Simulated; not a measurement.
# LaCr2Si2C (P4/mmm): melt, quench and glass

Aim: pack the atoms of LaCr2Si2C (P4/mmm) at random at 1.08 times the crystal's volume, melt them at 2400 K, quench, and relax to a glass.

Program: an electronic-structure code. Level of theory: DFT PBEsol, scalar-relativistic, plane waves, PAW. These are calculated values, not measurements.

2 further runs of the same task are left out: 2 set aside as unsound or not needed.

## (1) The starting structure

The cell holds 18 atoms (C3Cr6La3Si6): a = 6.499 Å, b = 6.499 Å, c = 6.499 Å, α = 90.00°, β = 90.00°, γ = 90.00°.

As a file:

```cif
data_structure
_symmetry_space_group_name_H-M 'P 1'
_symmetry_Int_Tables_number 1
_cell_length_a 6.4990
_cell_length_b 6.4990
_cell_length_c 6.4990
_cell_angle_alpha 90.000
_cell_angle_beta 90.000
_cell_angle_gamma 90.000
_cell_volume 274.50
loop_
_atom_site_label
_atom_site_type_symbol
_atom_site_fract_x
_atom_site_fract_y
_atom_site_fract_z
_atom_site_occupancy
C1 C 0.58776 0.77432 0.35007 1
C2 C 0.03293 0.51906 0.92682 1
C3 C 0.83655 0.96964 0.93063 1
Cr1 Cr 0.40701 0.48964 0.24558 1
Cr2 Cr 0.27478 0.67796 0.97787 1
Cr3 Cr 0.17592 0.74431 0.45560 1
Cr4 Cr 0.13908 0.16775 0.10166 1
Cr5 Cr 0.90565 0.81167 0.10954 1
Cr6 Cr 0.87793 0.03569 0.52950 1
La1 La 0.37111 0.13855 0.50852 1
La2 La 0.54521 0.16186 0.93349 1
La3 La 0.86198 0.52942 0.62417 1
Si1 Si 0.57021 0.58371 0.94890 1
Si2 Si 0.68176 0.31239 0.36728 1
Si3 Si 0.37819 0.46893 0.71486 1
Si4 Si 0.11888 0.45186 0.34908 1
Si5 Si 0.22507 0.96048 0.86300 1
Si6 Si 0.51458 0.80792 0.73259 1
```

The host was relaxed before at PBEsol: a = 3.968 Å, b = 3.968 Å, c = 5.380 Å, α = 90.00°, β = 90.00°, γ = 90.00° (conventional cell), 14.120 Å³/atom.

## (2) Relaxing the overlaps of the random packing

Contents of input.yaml:

```yaml
crystal:
  lattice:
    - [6.499008152, 0.0, 0.0]
    - [0.0, 6.499008152, 0.0]
    - [0.0, 0.0, 6.499008152]
  atoms:
    - { symbol: C, position: [0.5877622928, 0.7743230199, 0.3500706137] }
    - { symbol: C, position: [0.0329321269, 0.5190639315, 0.9268174513] }
    - { symbol: C, position: [0.8365460051, 0.9696410905, 0.9306321666] }
    - { symbol: Cr, position: [0.4070128025, 0.4896428261, 0.2455816389] }
    - { symbol: Cr, position: [0.2747829008, 0.677964238, 0.9778664395] }
    - { symbol: Cr, position: [0.1759226822, 0.7443054839, 0.4555954193] }
    - { symbol: Cr, position: [0.1390847685, 0.1677514707, 0.1016635263] }
    - { symbol: Cr, position: [0.9056472658, 0.8116730387, 0.1095362061] }
    - { symbol: Cr, position: [0.8779252078, 0.0356872703, 0.5294998058] }
    - { symbol: La, position: [0.3711131133, 0.1385506051, 0.5085217746] }
    - { symbol: La, position: [0.5452115412, 0.1618627402, 0.9334923121] }
    - { symbol: La, position: [0.8619762999, 0.5294155113, 0.6241718205] }
    - { symbol: Si, position: [0.5702141379, 0.583707354, 0.948896387] }
    - { symbol: Si, position: [0.6817627667, 0.3123865153, 0.367275259] }
    - { symbol: Si, position: [0.3781868354, 0.46892858, 0.7148614766] }
    - { symbol: Si, position: [0.1188843303, 0.4518590301, 0.3490769783] }
    - { symbol: Si, position: [0.2250731051, 0.9604798263, 0.8629983316] }
    - { symbol: Si, position: [0.5145777735, 0.8079219285, 0.7325934601] }
basis:
  ecutwfc: 420
kpoints:
  mp_grid: { grid: [1, 1, 1] }
hamiltonian:
  xc: pbesol
scf:
  occupations: { method: gaussian, width: 0.1 }
  convergence: { dr2_threshold: 0.0001 }
output:
  forces: true
  stress: false
  eigenvalues: true
relax:
  adjacent_minimum: "off"
  f_tol: 0.3
  max_steps: 10
```

The run is started by

```console
> dft run input.yaml --threads 8 --pin off --max-ram 14336MiB --backend cpu --events-out ev --progress --plain --runs-dir out
```

The log of the run:

```text
Warning: scf.convergence.dr2_threshold = 1e-4 eV is looser than this run's default, which is 1e-7 eV or tighter. The error in the forces grows as the threshold's square root, so leave the key out unless less accurate forces are enough
Warning: RAYON_NUM_THREADS=8 ignored (pool sized by the plan → 8); use --threads N
Engine: dft, aarch64-unknown-linux-gnu
Pseudopotentials: kind: paw
Pseudopotential: C, paw, valence charge 4, recommended cutoff 420 eV (normal), C.paw
Pseudopotential: Cr, paw, valence charge 14, recommended cutoff 420 eV (normal), Cr.paw
Pseudopotential: La, paw, valence charge 11, recommended cutoff 420 eV (normal), La.paw
Pseudopotential: Si, paw, valence charge 4, recommended cutoff 420 eV (normal), Si.paw
Functional definition: PBEsol
  exchange = pbesol_x
  correlation = pbesol_c
Crystal: 18 atoms, lattice volume = 274.499 Å³
Basis set: ecut = 420 eV, 5377 PW (Γ), exchange–correlation on 90×90×90 points (8 copies of the dense FFT grid, shifted against one another)
Bands: 95, of which v1, the nominal top of the filled ones, is band 77 counted from 1 (76 counted from 0)
Symmetry: 1 space group operations
Space group: P1 (ITA 1), of the structure as read, at distance tolerance 6.5e-5 Å
k-points: 1
Non-local potential: C, projectors of the file, l = 0: 2, l = 1: 2, l = 2: 1
Non-local potential: Cr, projectors of the file, l = 0: 3, l = 1: 2, l = 2: 3, l = 3: 1
Non-local potential: La, projectors of the file, l = 0: 3, l = 1: 2, l = 2: 2, l = 3: 3
Non-local potential: Si, projectors of the file, l = 0: 2, l = 1: 2, l = 2: 2
PAW form: soft (Blöchl's): semilocal exchange-correlation on the pseudo side does not see the compensation charge
PAW frozen core: C, regenerated for the run's functional, and the local potential with it (the file was generated under x = pbe(κ = 0.804, μ = 0.2195149727645171), c = pbe(β = 0.06672455060314922))
PAW frozen core: Cr, regenerated for the run's functional, and the local potential with it (the file was generated under x = pbe(κ = 0.804, μ = 0.2195149727645171), c = pbe(β = 0.06672455060314922))
PAW frozen core: La, regenerated for the run's functional, and the local potential with it (the file was generated under x = pbe(κ = 0.804, μ = 0.2195149727645171), c = pbe(β = 0.06672455060314922))
PAW frozen core: Si, regenerated for the run's functional, and the local potential with it (the file was generated under x = pbe(κ = 0.804, μ = 0.2195149727645171), c = pbe(β = 0.06672455060314922))
PAW one-centre angular grid: C, 110 points (default); XC on 64 Gauss nodes
PAW one-centre angular grid: Cr, 590 points (default); XC on 64 Gauss nodes
PAW one-centre angular grid: La, 590 points (default); XC on 64 Gauss nodes
PAW one-centre angular grid: Si, 110 points (default); XC on 64 Gauss nodes
Initial density: superposition of atomic densities (neutral atoms: chi_scale 0, normalization atom), corrected by the library's trained network
Initial wavefunctions: pseudopotential atomic-orbital guess
Functional: x = pbesol(κ = 0.804, μ = 0.12345679012345678), c = pbesol(β = 0.046)
SCF iter   1: F=—  HF=-43023.155526 eV  |F-HF|=—  |Δ(HF+E_count)|=         —  Δρ=2.57e-2  dr2=2.53e0  ethr=1.77e-3  ⟨swp⟩=8.0  Hψ=404  notcnv=0
preconditioner: auto → Kerker (q_TF=auto, 2.475 Å⁻¹)  [metal: Δε(μ)=0.077 eV  Ē_g=6.780 eV  σ=0.100 eV  W_gap=0.38  n_scr=80 (ndim 8)  ℏωp=22.3 eV  f_vac=0.000  D(μ)=26.55/eV (n_scr^D=340)]
SCF iter   2: F=—  HF=-43022.875590 eV  |F-HF|=—  |Δ(HF+E_count)|=   2.80e-1  Δρ=1.42e-2  dr2=1.01e0  ethr=1.66e-3  ⟨swp⟩=2.0  Hψ=117  notcnv=0  defer=8
SCF iter   3: F=—  HF=-43022.795553 eV  |F-HF|=—  |Δ(HF+E_count)|=   8.00e-2  Δρ=7.57e-3  dr2=1.25e-1  ethr=6.60e-4  ⟨swp⟩=2.0  Hψ=98  notcnv=0  defer=8
SCF iter   4: F=—  HF=-43022.771226 eV  |F-HF|=—  |Δ(HF+E_count)|=   2.43e-2  Δρ=2.17e-3  dr2=1.54e-2  ethr=8.17e-5  ⟨swp⟩=2.0  Hψ=164  notcnv=0  defer=8
SCF iter   5: F=—  HF=-43022.769287 eV  |F-HF|=—  |Δ(HF+E_count)|=   1.94e-3  Δρ=1.01e-3  dr2=3.66e-3  ethr=1.01e-5  ⟨swp⟩=1.0  Hψ=95  notcnv=0  defer=8
SCF iter   6: F=—  HF=-43022.768843 eV  |F-HF|=—  |Δ(HF+E_count)|=   4.44e-4  Δρ=4.25e-4  dr2=5.44e-4  ethr=2.39e-6  ⟨swp⟩=3.0  Hψ=169  notcnv=0  defer=8
SCF iter   7: F=—  HF=-43022.768778 eV  |F-HF|=—  |Δ(HF+E_count)|=   6.48e-5  Δρ=1.86e-4  dr2=1.22e-4  ethr=3.55e-7  ⟨swp⟩=2.0  Hψ=91  notcnv=0  defer=8
SCF iter   8: F=-43022.768751 eV  HF=-43022.768765 eV  |F-HF|=1.37e-5  |Δ(HF+E_count)|=   1.36e-5  Δρ=7.91e-5  dr2=2.40e-5  ethr=6.54e-8  ⟨swp⟩=10.0  Hψ=478  notcnv=0
SCF 1 converged in 8 iterations: F = -43022.768751 eV  dr2 = 2.40e-5
relax step   1: F+E_penalty+E_count = -43022.76875108 eV  Δ(F+E_penalty+E_count) = +0.000e0 eV  max|allowed force component| = 7.301e0 eV/Å  Δτ_max = 0.0000 Å  (8 SCF iters, accepted)
[... 11 lines left out ...]
relax step   2: F+E_penalty+E_count = -43031.55917880 eV  Δ(F+E_penalty+E_count) = -8.790e0 eV  max|allowed force component| = 3.613e0 eV/Å  Δτ_max = 0.1948 Å  (7 SCF iters, accepted)
[... 17 lines left out ...]
relax step   4: F+E_penalty+E_count = -43040.79438245 eV  Δ(F+E_penalty+E_count) = -3.597e0 eV  max|allowed force component| = 1.663e0 eV/Å  Δτ_max = 0.1987 Å  (6 SCF iters, accepted)
[... 1 line left out ...]
relax step   6: F+E_penalty+E_count = -43043.59295529 eV  Δ(F+E_penalty+E_count) = -9.680e-1 eV  max|allowed force component| = 1.054e0 eV/Å  Δτ_max = 0.1922 Å  (6 SCF iters, accepted)
[... 1 line left out ...]
relax step   8: F+E_penalty+E_count = -43044.80075712 eV  Δ(F+E_penalty+E_count) = -5.523e-1 eV  max|allowed force component| = 8.959e-1 eV/Å  Δτ_max = 0.1915 Å  (6 SCF iters, accepted)
[... 19 lines left out ...]
relax step  10: F+E_penalty+E_count = -43045.84876934 eV  Δ(F+E_penalty+E_count) = -4.437e-1 eV  max|allowed force component| = 7.412e-1 eV/Å  Δτ_max = 0.1963 Å  (6 SCF iters, accepted)
Step failed. What follows is not a result of the run: it is the report of the last solve that finished, which converged after 6 SCF iterations.
Free energy (F): -43045.848769 eV
Harris-Foulkes:  -43045.848794 eV  (|F-HF|=2.48e-5)
Internal energy: -43045.730112 eV  (E = F + TS)
E sigma→0 (E₀):  -43045.789440 eV
Entropy (-TS):   -0.118658 eV (-6.592 meV/atom)
Fermi energy:    13.205938 eV
--- Per-component energies (eV) ---
  E_band       = -1176.932254
  E_kinetic    = 3173.086184
  E_local      = -13572.164006  (includes V_loc(G=0)·N_el)
  E_nonlocal   = 1021.865229
  E_hartree    = 5929.661316
  E_xc         = -1730.731856
  E_vxc        = -1982.924470  (∫ρ·V_xc dr)
  E_paw        = -26276.278852  (= ΣΔE_a)
  E_vpaw       = -1676.098868  (= ΣTr[D̂ρ^β])
  E_aug_tail   = 0.002174  (compensation charges beyond the density's cutoff)
  E_ewald      = -11592.891491
  E_core_change = 1.721191  (= ΣΔE_core)
  E_smearing   = -0.118658  (= −TS)
  E_closure    = -0.000000  (closes the sum)
  Σ components = -43045.848769   (vs F -43045.848769, Δ=0.00e0)
--- Forces (eV/Å), atoms counted from 1 ---
  atom   1  C     -0.74113533    -0.35621094     0.70624792
  atom   2  C     -0.52484625    -0.46476898     0.17889630
  atom   3  C      0.07725471     0.11512718    -0.67110221
  atom   4  Cr     0.13554699     0.20509813    -0.04583957
  atom   5  Cr     0.41851273     0.05145327    -0.02860155
  atom   6  Cr     0.17783850    -0.34935301    -0.12867170
  atom   7  Cr     0.25207341    -0.13116902     0.17064937
  atom   8  Cr     0.42673201     0.31803160    -0.65688384
  atom   9  Cr    -0.14577104    -0.07829377     0.09408421
  atom  10  La    -0.02443623     0.27063986    -0.28870151
  atom  11  La    -0.42231257    -0.01520385     0.39309233
  atom  12  La     0.07970839     0.26875698    -0.09083890
  atom  13  Si    -0.00764009     0.13917292    -0.33486129
  atom  14  Si     0.09018950     0.42725841    -0.11563734
  atom  15  Si    -0.44690757    -0.03403123    -0.21546411
  atom  16  Si     0.00144953     0.05932149     0.63842762
  atom  17  Si     0.08823865    -0.41047942     0.05626389
  atom  18  Si     0.56636842    -0.01609142     0.33880643
  max |Σ_I F_I| component: 8.64e-4 eV/Å
--- Band table (eV) ---
[... 1 line left out ...]
End of that report.
Error: geometry relaxation did not converge after 10 steps: max|allowed force component| = 7.41e-1 eV/Å (threshold 3.0e-1). Raise `relax.max_steps` over both its present limit and 10, loosen `relax.f_tol`, or start from a geometry closer to equilibrium. Where this run's directory can be resumed (`checkpoint.write`), a resume goes on for up to `relax.max_steps` more
```

It took 7.8 s on 8 threads of Arm Neoverse V2, shared host; peak memory 0.47 GiB.

Relaxation path:

| step | energy from step 1 (eV/cell) | largest force component (eV/Å) |
| --- | --- | --- |
| 1 | 0.0000 | 7.3015 |
| 2 | -8.7904 | 3.6133 |
| 3 | -14.4287 | 3.0514 |
| 4 | -18.0256 | 1.6629 |
| 5 | -19.8562 | 1.6177 |
| 6 | -20.8242 | 1.0544 |
| 7 | -21.4798 | 0.9981 |
| 8 | -22.0320 | 0.8959 |
| 9 | -22.6364 | 0.9172 |
| 10 | -23.0800 | 0.7412 |

Step 1 is the start. It did not converge within 10 steps.

Largest move: Cr4, 1.15 Å.

## (3) The hot run at 2400 K

Contents of input.yaml:

```yaml
crystal:
  lattice:
    - [6.499008152, 0.0, 0.0]
    - [0.0, 6.499008152, 0.0]
    - [0.0, 0.0, 6.499008152]
  atoms:
    - { symbol: C, position: [0.731621178, 0.8008011189, 0.3869322735] }
    - { symbol: C, position: [0.0032551121, 0.462365938, 1.0381741094] }
    - { symbol: C, position: [0.8434937873, 0.988428057, 0.8761686194] }
    - { symbol: Cr, position: [0.5197133041, 0.5949332436, 0.333527509] }
    - { symbol: Cr, position: [0.2001093043, 0.6573050687, 1.0568892728] }
    - { symbol: Cr, position: [0.1993624211, 0.8003512041, 0.4456009182] }
    - { symbol: Cr, position: [0.0161341543, 0.1772675111, 0.0396997502] }
    - { symbol: Cr, position: [0.864844276, 0.8103822732, 0.12696522] }
    - { symbol: Cr, position: [0.8640707734, -0.012114464, 0.56956845] }
    - { symbol: La, position: [0.3954641908, 0.1343935843, 0.4258806783] }
    - { symbol: La, position: [0.471596885, 0.1487580839, 0.9512251493] }
    - { symbol: La, position: [0.8773223339, 0.4553761021, 0.6908983486] }
    - { symbol: Si, position: [0.5650077541, 0.6391564532, 0.9870623101] }
    - { symbol: Si, position: [0.8030166878, 0.2657347028, 0.3056732587] }
    - { symbol: Si, position: [0.3562732875, 0.5095534461, 0.6813339661] }
    - { symbol: Si, position: [0.1106099551, 0.4764973251, 0.3288498722] }
    - { symbol: Si, position: [0.122084783, 0.89167914, 0.7961616417] }
    - { symbol: Si, position: [0.5606355485, 0.8042959599, 0.6285397563] }
basis:
  ecutwfc: 420
kpoints:
  mp_grid: { grid: [1, 1, 1] }
hamiltonian:
  xc: pbesol
scf:
  occupations: { method: gaussian, width: 0.1 }
  convergence: { dr2_threshold: 1.0e-06 }
output:
  forces: true
  stress: true
  eigenvalues: true
md:
  timestep: 2.0
  n_steps: 240
  ensemble: nvt_langevin
  friction: 0.04
  temperature: 2400
  initial_velocities: maxwell_boltzmann
  seed: 923072
```

The run is started by

```console
> dft run input.yaml --threads 8 --pin off --max-ram 14336MiB --backend cpu --events-out ev --progress --plain --runs-dir out
```

The log of the run, cut to the lines that bear on the results:

```text
Warning: md: disabling space-group detection — thermal motion breaks the input geometry's symmetry, so no spatial operation reduces the k-mesh or symmetrises the density; time reversal is kept, so that k and −k are solved as one point where they differ and the mesh holds both, and exact [...]
Warning: scf.convergence.dr2_threshold = 1e-6 eV is looser than this run's default, which is 1e-7 eV or tighter. The error in the forces grows as the threshold's square root, so leave the key out unless less accurate forces are enough
Warning: output.stress: scf.convergence.dr2_threshold = 1e-6 eV is looser than the 1.8e-9 eV advised for a printed stress (1e-10 eV for each atom of the cell: 18). What an SCF threshold leaves in a stress goes as its square root, and in the free energy as the threshold itself, and one [...]
Warning: RAYON_NUM_THREADS=8 ignored (pool sized by the plan → 8); use --threads N
[...]
SCF iter   1: F=—  HF=-43046.080390 eV  |F-HF|=—  |Δ(HF+E_count)|=         —  Δρ=2.10e-2  dr2=1.14e0  ethr=1.77e-3  ⟨swp⟩=7.0  Hψ=414  notcnv=0
[...]
md step     0: t =     0.00 fs  T =  2266.7 K  F+E_penalty+E_count = -43045.84879082 eV  E_kin = 5.273808 eV  P_inst = 2.9568 GPa  (9 SCF iters)
[...]
md step     8: t =    16.00 fs  T =  2309.0 K  F+E_penalty+E_count = -43044.64053281 eV  E_kin = 5.372382 eV  P_inst = 4.3812 GPa  (6 SCF iters)
[...]
md step    16: t =    32.00 fs  T =  1861.0 K  F+E_penalty+E_count = -43041.40821353 eV  E_kin = 4.329899 eV  P_inst = 6.5471 GPa  (5 SCF iters)
[...]
md step    24: t =    48.00 fs  T =  2015.9 K  F+E_penalty+E_count = -43041.52695699 eV  E_kin = 4.690381 eV  P_inst = 3.7025 GPa  (6 SCF iters)
[...]
md step    31: t =    62.00 fs  T =  2699.8 K  F+E_penalty+E_count = -43042.01868053 eV  E_kin = 6.281482 eV  P_inst = 2.7017 GPa  (6 SCF iters)
md step    32: t =    64.00 fs  T =  2848.5 K  F+E_penalty+E_count = -43042.09146441 eV  E_kin = 6.627565 eV  P_inst = 2.9032 GPa  (6 SCF iters)
```

## (4) The log goes on: melt, thermostat set to 2400 K

Output, continued, cut to the lines that bear on the results:

```text
md step    33: t =    66.00 fs  T =  2475.1 K  F+E_penalty+E_count = -43042.12622426 eV  E_kin = 5.758813 eV  P_inst = 2.6271 GPa  (6 SCF iters)
[...]
md step    63: t =   126.00 fs  T =  1714.1 K  F+E_penalty+E_count = -43040.99229757 eV  E_kin = 3.988065 eV  P_inst = 5.9933 GPa  (7 SCF iters)
[...]
md step    93: t =   186.00 fs  T =  1938.8 K  F+E_penalty+E_count = -43042.80928180 eV  E_kin = 4.510952 eV  P_inst = 9.0442 GPa  (7 SCF iters)
[...]
md step   123: t =   246.00 fs  T =  1780.3 K  F+E_penalty+E_count = -43041.33473108 eV  E_kin = 4.142193 eV  P_inst = 5.9440 GPa  (6 SCF iters)
[...]
md step   153: t =   306.00 fs  T =  2893.6 K  F+E_penalty+E_count = -43039.27838589 eV  E_kin = 6.732426 eV  P_inst = 7.3781 GPa  (6 SCF iters)
md step   154: t =   308.00 fs  T =  3321.1 K  F+E_penalty+E_count = -43039.07038491 eV  E_kin = 7.727047 eV  P_inst = 8.4395 GPa  (6 SCF iters)
```

## (5) More of the same log: melt, thermostat set to 2400 K

The log, continued, cut to the lines that bear on the results:

```text
md step   155: t =   310.00 fs  T =  3071.0 K  F+E_penalty+E_count = -43038.83895878 eV  E_kin = 7.145131 eV  P_inst = 9.0055 GPa  (6 SCF iters)
[...]
md step   176: t =   352.00 fs  T =  2604.7 K  F+E_penalty+E_count = -43040.34958622 eV  E_kin = 6.060308 eV  P_inst = 5.2241 GPa  (5 SCF iters)
[...]
md step   197: t =   394.00 fs  T =  1892.1 K  F+E_penalty+E_count = -43039.94331491 eV  E_kin = 4.402278 eV  P_inst = 7.9089 GPa  (6 SCF iters)
[...]
  atom   7  Cr    -1.23269232     0.69944199     1.80617916
  atom   8  Cr    -0.56518410    -2.23570321    -1.34111039
[...]
--- Stress (GPa, compression-positive) ---
        3.220133      -0.127858      -3.759658
       -0.127867       6.858241       3.278886
       -3.759661       3.278891      11.912463
  P = ⅓ Tr σ = 7.3303 GPa (73.303 kbar)
--- Band table (eV) ---
[...]
--- MD trajectory: 240 steps, t = 0.0 → 480.0 fs ---
  final state: T = 2509.3 K   F+E_penalty+E_count = -43042.09238901 eV   E_kin = 5.838385 eV
```

Run time: 2.9 min. Hardware: 8 threads of Arm Neoverse V2, shared host; peak memory 0.47 GiB.

## (6) The trajectory

The trajectory, every 18 steps (energies from step 0); msd is the mean square displacement from the start, the centre of mass held:

| time (fs) | T (K) | potential energy change (meV/atom) | pressure (GPa) | msd Si (Å²) | msd C (Å²) | msd Cr (Å²) | msd La (Å²) |
| --- | --- | --- | --- | --- | --- | --- | --- |
| 0.0 | 2267 | 0.0 | 3.0 | 0.000 | 0.000 | 0.000 | 0.000 |
| 36.0 | 1775 | 269.6 | 6.9 | 0.106 | 0.149 | 0.044 | 0.019 |
| 72.0 | 1769 | 227.6 | 2.9 | 0.127 | 0.267 | 0.093 | 0.036 |
| 108.0 | 1417 | 199.9 | 3.5 | 0.143 | 0.254 | 0.100 | 0.039 |
| 144.0 | 2369 | 268.5 | 10.8 | 0.163 | 0.127 | 0.115 | 0.062 |
| 180.0 | 1752 | 181.7 | 8.9 | 0.182 | 0.110 | 0.128 | 0.068 |
| 216.0 | 2047 | 199.2 | 8.0 | 0.195 | 0.248 | 0.141 | 0.086 |
| 252.0 | 1332 | 272.3 | 5.6 | 0.186 | 0.228 | 0.106 | 0.086 |
| 288.0 | 2904 | 331.1 | 8.6 | 0.242 | 0.130 | 0.191 | 0.080 |
| 324.0 | 2257 | 365.4 | 8.0 | 0.377 | 0.177 | 0.318 | 0.114 |
| 360.0 | 2611 | 328.9 | 5.7 | 0.445 | 0.209 | 0.298 | 0.056 |
| 396.0 | 2021 | 309.8 | 7.9 | 0.401 | 0.526 | 0.402 | 0.058 |
| 432.0 | 2693 | 221.5 | 10.3 | 0.547 | 0.384 | 0.431 | 0.043 |
| 468.0 | 2388 | 189.4 | 11.2 | 0.710 | 0.461 | 0.453 | 0.081 |
| 480.0 | 2509 | 208.7 | 9.6 | 0.562 | 0.499 | 0.490 | 0.079 |

time (fs), T (K) and a bar:
```
      0.0       2267 #################
     20.0       2744 ###########################
     42.0       2020 ############
     62.0       2700 ##########################
     84.0       1950 ##########
    104.0       1659 ####
    126.0       1714 ######
    146.0       2584 ########################
    166.0       2153 ###############
    188.0       1838 ########
    208.0       2022 ############
    230.0       2148 ###############
    250.0       1449 
    272.0       2386 ####################
    292.0       2638 #########################
    314.0       2479 ######################
    334.0       2363 ###################
    354.0       2670 ##########################
    376.0       2881 ##############################
    396.0       2021 ############
    418.0       2786 ############################
    438.0       2529 #######################
    460.0       2678 ##########################
    480.0       2509 ######################
```

Bonds that form or break, judged by distance (formed within 1.15 times the sum of covalent radii and held on average over 12 fs, broken when stretched by half; pairs already stretched at the start don't count as bonds):

| time (fs) | bond | event |
| --- | --- | --- |
| 70.0 | Si15–Si17 | forms |
| 86.0 | C2–Si14 | forms |
| 160.0 | C2–Si14 | breaks |
| 306.0 | Si17–Si18 | forms |
| 316.0 | C3–Si17 | breaks |
| 332.0 | Si13–Si15 | breaks |
| 398.0 | C1–Si18 | breaks |

Pair distribution over the second half of the run:

| r (Å) | g Cr–Cr | g Cr–Si | g Si–Si |
| --- | --- | --- | --- |
| 0.68 | 0.00 | 0.00 | 0.00 |
| 0.84 | 0.00 | 0.00 | 0.00 |
| 1.00 | 0.00 | 0.00 | 0.00 |
| 1.16 | 0.00 | 0.00 | 0.00 |
| 1.32 | 0.00 | 0.00 | 0.00 |
| 1.48 | 0.00 | 0.00 | 0.00 |
| 1.64 | 0.00 | 0.00 | 0.00 |
| 1.80 | 0.00 | 0.00 | 0.00 |
| 1.96 | 0.29 | 0.33 | 0.00 |
| 2.12 | 0.21 | 1.91 | 0.74 |
| 2.28 | 0.82 | 2.78 | 2.17 |
| 2.44 | 1.69 | 3.64 | 2.66 |
| 2.60 | 1.57 | 2.35 | 1.23 |
| 2.76 | 1.75 | 1.38 | 0.99 |
| 2.92 | 2.76 | 0.90 | 0.80 |
| 3.08 | 1.68 | 0.40 | 0.52 |

First peaks of g(r) (not always the tallest), and, where a minimum follows, the mean number of second-named atoms round a first-named one up to the next minimum:

| pair | peak (Å) | height | minimum (Å) | neighbours |
| --- | --- | --- | --- | --- |
| Cr–Si | 2.44 | 3.6 | - | - |
| Si–Si | 2.36 | 2.7 | - | - |

[end of part 1 of 4]
